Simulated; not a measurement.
# NaTbBr4: what a guessed cell relaxes into

Aim: relax a trial structure of NaTbBr4 and see where it ends.

Computed with an electronic-structure code (DFT PBE, scalar-relativistic, plane waves, PAW; 4f electrons in the core of a trivalent norm-conserving potential, unless a step's input says otherwise).

## (1) The system as given

The structure is cubic, space group F-43m (No. 216). The conventional cell has a = 8.848 Å, b = 8.848 Å, c = 8.848 Å, α = 90.00°, β = 90.00°, γ = 90.00°. Na (site symmetry -43m) is surrounded by 12 Br at 3.67 Å and 4 Tb at 3.83 Å. Tb (site symmetry -43m) has 12 Br at 3.66 Å and 4 Na at 3.83 Å in its first shell of neighbours. Br (site symmetry 3m) is surrounded by 6 Br at 3.09 to 3.17 Å and 3 Tb at 3.66 Å and 3 Na at 3.67 Å.

As a file:

```
CELL_PARAMETERS angstrom
0.00000 4.42393 4.42393
4.42393 0.00000 4.42393
4.42393 4.42393 0.00000
ATOMIC_POSITIONS crystal
Na 0.75000 0.75000 0.75000
Tb 0.00000 0.00000 0.00000
Br 0.37352 0.37352 0.87944
Br 0.87944 0.37352 0.37352
Br 0.37352 0.37352 0.37352
Br 0.37352 0.87944 0.37352
```

A structure generator made this guess: species swapped into a database cell of NdInNi4 (F-43m, No. 216), with Na on the Nd sites, Tb on the In sites and Br on the Ni sites. Its size is a rough estimate.

## (2) A first look at the guess

Input file input.yaml:

```yaml
crystal:
  lattice:
    - [0.0, 4.4239257, 4.4239257]
    - [4.4239257, 0.0, 4.4239257]
    - [4.4239257, 4.4239257, 0.0]
  atoms:
    - { symbol: Na, position: [0.75, 0.75, 0.75] }
    - { symbol: Tb, position: [0.0, 0.0, 0.0] }
    - { symbol: Br, position: [0.37352065, 0.37352065, 0.87943804] }
    - { symbol: Br, position: [0.87943804, 0.37352065, 0.37352065] }
    - { symbol: Br, position: [0.37352065, 0.37352065, 0.37352065] }
    - { symbol: Br, position: [0.37352065, 0.87943804, 0.37352065] }
basis:
  ecutwfc: 690
kpoints:
  mp_grid: { grid: [4, 4, 4] }
hamiltonian:
  xc: pbe
  pseudopotentials:
    kind: paw
    paw: { Tb: "pseudopotentials/pbe/nc/lanthanide_3plus/Tb.nc.paw" }
scf:
  occupations: { method: gaussian, width: 0.1 }
  lower_state_search: "off"
output:
  forces: true
  stress: true
  eigenvalues: true
```

The run is started by

```console
$ dft run input.yaml --threads 1 --pin off --max-ram 2560MiB --backend cpu --events-out ev --progress --plain --runs-dir out
```

What it wrote, cut to the lines that bear on the results:

```text
Warning: RAYON_NUM_THREADS=1 ignored (pool sized by the plan → 1); use --threads N
Tb: read from a norm-conserving record beside PAW files; such a site has no one-centre terms, and under a hybrid no exact exchange with its core (scaled_semilocal), whatever hamiltonian.pseudopotentials.frozen_core_exchange says
[...]
Pseudopotentials: kind: paw
Pseudopotential: Na, paw, valence charge 9, recommended cutoff 420 eV (normal), Na.paw
Pseudopotential: Tb, nc, valence charge 11, recommended cutoff 680.284656 eV (normal), <dir>
Pseudopotential: Br, paw, valence charge 7, recommended cutoff 420 eV (normal), Br.paw
Functional definition: PBE
[...]
Crystal: 6 atoms, lattice volume = 173.162 Å³
[...]
SCF converged after 11 iterations
Free energy (F): -13780.694466 eV
[...]
E sigma→0 (E₀):  -13780.671938 eV
Entropy (-TS):   -0.045056 eV (-7.509 meV/atom)
Fermi energy:    6.067315 eV
[...]
--- Forces (eV/Å), atoms counted from 1 ---
  atom   1  Na     0.00000000    -0.00000000     0.00000000
  atom   2  Tb    -0.00000000     0.00000000     0.00000000
  atom   3  Br    -0.19375379    -0.19375379     0.19375379
  atom   4  Br     0.19375379    -0.19375379    -0.19375379
  atom   5  Br     0.19375379     0.19375379     0.19375379
  atom   6  Br    -0.19375379     0.19375379    -0.19375379
[...]
--- Stress (GPa, compression-positive) ---
        2.154465       0.000000       0.000000
        0.000000       2.154465       0.000000
        0.000000       0.000000       2.154465
  P = ⅓ Tr σ = 2.1545 GPa (21.545 kbar)
--- Band table (eV; the first three rows and the last of 8) ---
[...]
```

It took 11 s on 1 thread of Arm Neoverse V1, shared host; peak memory 0.42 GiB.

From the probe: pressure 2.2 GPa, largest force 0.34 eV/Å, gap on this mesh none (metal). The relaxation goes to the converged mesh at once.

[end of part 1 of 3]
